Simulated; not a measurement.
# YMnSi: one candidate structure

Aim: relax YMnSi from this start, structure listed in a database for this formula (P4/nmm, No. 129), and see where it ends.

Computed with an electronic-structure code (DFT PBE, scalar-relativistic, plane waves, PAW, unless a step's input says otherwise).

### Step 1. The structure to begin with

Symmetry: P4/nmm, No. 129, tetragonal system. The conventional cell has a = 3.900 Å, b = 3.900 Å, c = 7.299 Å, α = 90.00°, β = 90.00°, γ = 90.00°. Around Y (site symmetry 4mm) lie 4 Si at 2.92 Å and 4 Mn at 3.13 Å. Mn (site symmetry -4m2) has 4 Si at 2.45 Å and 4 Mn at 2.76 Å as nearest neighbours. Around Si (site symmetry 4mm) lie 4 Mn at 2.45 Å and 4 Y at 2.92 Å.

As a file:

```
CELL_PARAMETERS angstrom
3.89978 0.00000 0.00000
0.00000 3.89978 0.00000
0.00000 0.00000 7.29856
ATOMIC_POSITIONS crystal
Y 0.50000 0.00000 0.66492
Y 0.00000 0.50000 0.33508
Mn 0.00000 0.00000 0.00000
Mn 0.50000 0.50000 0.00000
Si 0.00000 0.50000 0.79691
Si 0.50000 0.00000 0.20309
```

### Step 2. Quick check of gap, pressure and forces

input.yaml reads:

```yaml
crystal:
  lattice:
    - [3.89978337, 0.0, 0.0]
    - [0.0, 3.89978337, 0.0]
    - [0.0, 0.0, 7.29856284]
  atoms:
    - { symbol: "Y", position: [0.5, 0.0, 0.66491961] }
    - { symbol: "Y", position: [0.0, 0.5, 0.33508039] }
    - { symbol: Mn, position: [0.0, 0.0, 0.0], spin: 4.0 }
    - { symbol: Mn, position: [0.5, 0.5, 0.0], spin: 4.0 }
    - { symbol: Si, position: [0.0, 0.5, 0.79690784] }
    - { symbol: Si, position: [0.5, 0.0, 0.20309216] }
basis:
  ecutwfc: 420
kpoints:
  mp_grid: { grid: [6, 6, 4] }
hamiltonian:
  xc: pbe
scf:
  occupations: { method: gaussian, width: 0.1 }
  lower_state_search: "off"
output:
  forces: true
  stress: true
  eigenvalues: true
  populations: true
magnetization:
  spin_polarized: true
```

Started as:

```console
$ dft run input.yaml --threads 1 --pin off --max-ram 2560MiB --backend cpu --events-out ev --progress --plain --runs-dir out
```

The log of the run:

```text
[... 52 lines left out ...]
SCF 1 converged in 18 iterations: F = -16770.152819 eV  dr2 = 6.49e-9
SCF converged after 18 iterations
an eigenvalue changed by more than its tolerance at an iteration that met the thresholds in force, so the SCF went on 1 time: the last check found none over its tolerance
Magnetization: 3.7545 μB (31.8772 up, 28.1228 down)
Absolute magnetization: 5.1455 μB (∫|ρ↑−ρ↓|, with the PAW one-centre terms)
Spin contamination: 0.5534 ħ² per cell (⟨S²⟩ above its minimum at these occupations)
Per-site moments (μB) at R_I (Å): [(-0.08369958649592471, 1.2049060073345772), (-0.08369958649592495, 1.2049060073345772), (2.074500923590225, 1.010350037762793), (2.0745009235902248, 1.010350037762793), (-0.06486222113446759, 1.010350037762793), (-0.06486222113446798, 1.010350037762793)]
Free energy (F): -16770.152819 eV
Harris-Foulkes:  -16770.152819 eV  (|F-HF|=5.65e-9)
Internal energy: -16770.130191 eV  (E = F + TS)
E sigma→0 (E₀):  -16770.141505 eV
Entropy (-TS):   -0.022627 eV (-3.771 meV/atom)
Fermi energy:    11.895759 eV
--- Per-component energies (eV) ---
  E_band       = -684.283237
  E_kinetic    = 1307.115337
  E_local      = -7138.602576  (includes V_loc(G=0)·N_el)
  E_nonlocal   = 632.498950
  E_hartree    = 3005.472596
  E_xc         = -688.743786
  E_vxc        = -788.511678  (∫ρ·V_xc dr)
  E_paw        = -9275.612864  (= ΣΔE_a)
  E_vpaw       = -707.721075  (= ΣTr[D̂ρ^β])
  E_aug_tail   = 0.000001  (compensation charges beyond the density's cutoff)
  E_ewald      = -4612.257849
  E_smearing   = -0.022627  (= −TS)
  E_closure    = 0.000000  (closes the sum)
  Σ components = -16770.152819   (vs F -16770.152819, Δ=0.00e0)
--- Forces (eV/Å), atoms counted from 1 ---
  atom   1  Y     -0.00000000     0.00000000     0.19214039
  atom   2  Y      0.00000000     0.00000000    -0.19214039
  atom   3  Mn     0.00000000     0.00000000     0.00000000
  atom   4  Mn    -0.00000000     0.00000000     0.00000000
  atom   5  Si    -0.00000000     0.00000000     0.22346089
  atom   6  Si     0.00000000     0.00000000    -0.22346089
  max |Σ_I F_I| component: 5.55e-17 eV/Å
--- Stress (GPa, compression-positive) ---
       -0.431595      -0.000000       0.000000
       -0.000000      -0.431595      -0.000000
        0.000000      -0.000000      -2.393064
  P = ⅓ Tr σ = -1.0854 GPa (-10.854 kbar)
--- Band table (eV; the first three rows and the last of 60) ---
  k-point 0 ↑: bands = ["-68.0423", "-68.0157", "-36.8235", "-36.8235", "-36.8163", "-36.7875", "-36.7016", "-36.7016", "-30.1882", "-30.1531", "-10.2935", "-10.2267", "-10.2267", "-10.1224", "-10.1224", "-10.1076", "2.4534", "4.0861", "7.2062", "8.1030", "8.7693", "8.7693", "9.4393", "9.8729", "10.4596", "10.4596", "10.4658", "11.2962", "11.3427", "11.7104", "11.7104", "12.3767", "12.5048", "12.6167", "13.9971", "14.6113", "14.6113", "14.7152", "14.7152", "14.8440", "15.5237"]
  k-point 1 ↑: bands = ["-68.0423", "-68.0157", "-36.8235", "-36.8235", "-36.8163", "-36.7875", "-36.7016", "-36.7016", "-30.1879", "-30.1534", "-10.2892", "-10.2269", "-10.2269", "-10.1221", "-10.1221", "-10.1126", "2.5577", "3.9360", "7.2791", "7.9416", "8.7785", "8.7785", "9.4404", "9.9727", "10.4469", "10.4469", "10.6034", "11.2252", "11.3358", "11.6640", "11.6878", "11.6878", "12.6167", "13.2030", "14.4757", "14.5741", "14.5741", "14.7777", "14.7994", "14.7994", "15.6042"]
  k-point 2 ↑: bands = ["-68.0423", "-68.0157", "-36.8235", "-36.8235", "-36.8163", "-36.7875", "-36.7016", "-36.7016", "-30.1876", "-30.1537", "-10.2846", "-10.2272", "-10.2272", "-10.1219", "-10.1219", "-10.1178", "2.6891", "3.7582", "7.5069", "7.6254", "8.7879", "8.7879", "9.4414", "10.1065", "10.4332", "10.4332", "10.7098", "11.2224", "11.2349", "11.3818", "11.6686", "11.6686", "12.6167", "13.5333", "14.4706", "14.4706", "14.7223", "14.9757", "14.9769", "14.9769", "15.6740"]
  k-point 29 ↓: bands = ["-65.7224", "-65.7224", "-34.6050", "-34.6050", "-34.5077", "-34.5077", "-34.4391", "-34.4391", "-30.2096", "-30.2096", "-10.4560", "-10.4560", "-10.2959", "-10.2959", "-10.2451", "-10.2451", "4.5826", "4.5826", "7.8247", "7.8247", "9.5755", "9.5755", "9.9400", "9.9400", "11.0549", "11.0549", "11.2995", "11.2995", "11.8065", "11.8065", "13.0097", "13.0097", "13.2185", "13.2185", "14.3845", "14.3845", "16.3881", "16.3881", "16.9146", "16.9146", "17.3304"]
--- Löwdin populations: 6 sites ---
  site symbol       q [e]    m [muB]
     0      Y     10.7350    -0.2079
     1      Y     10.7350    -0.2079
     2     Mn     14.4742     2.2504
     3     Mn     14.4742     2.2504
     4     Si      4.5236    -0.1478
     5     Si      4.5236    -0.1478
  spilling = 0.008904 (of n_electrons = 60.000000)
```

Run time: 37 s. Hardware: 1 thread of Arm Neoverse V1, shared host; peak memory 0.5 GiB.

Per atom:

| atom | moment in the atom's sphere (μB) | Löwdin electrons |
| --- | --- | --- |
| Y1 | -0.08 | 10.74 |
| Y2 | -0.08 | 10.74 |
| Mn3 | 2.07 | 14.47 |
| Mn4 | 2.07 | 14.47 |
| Si5 | -0.06 | 4.52 |
| Si6 | -0.06 | 4.52 |

The Löwdin counts miss 0.53 of the 60 electrons, which the atomic orbitals do not span, so they are no charges.

From the probe: pressure -1.1 GPa, largest force 0.22 eV/Å, gap on this mesh none (metal). The gap decides the next run's mesh: 10×10×6 points.

(Continued in part 2 of 2.)
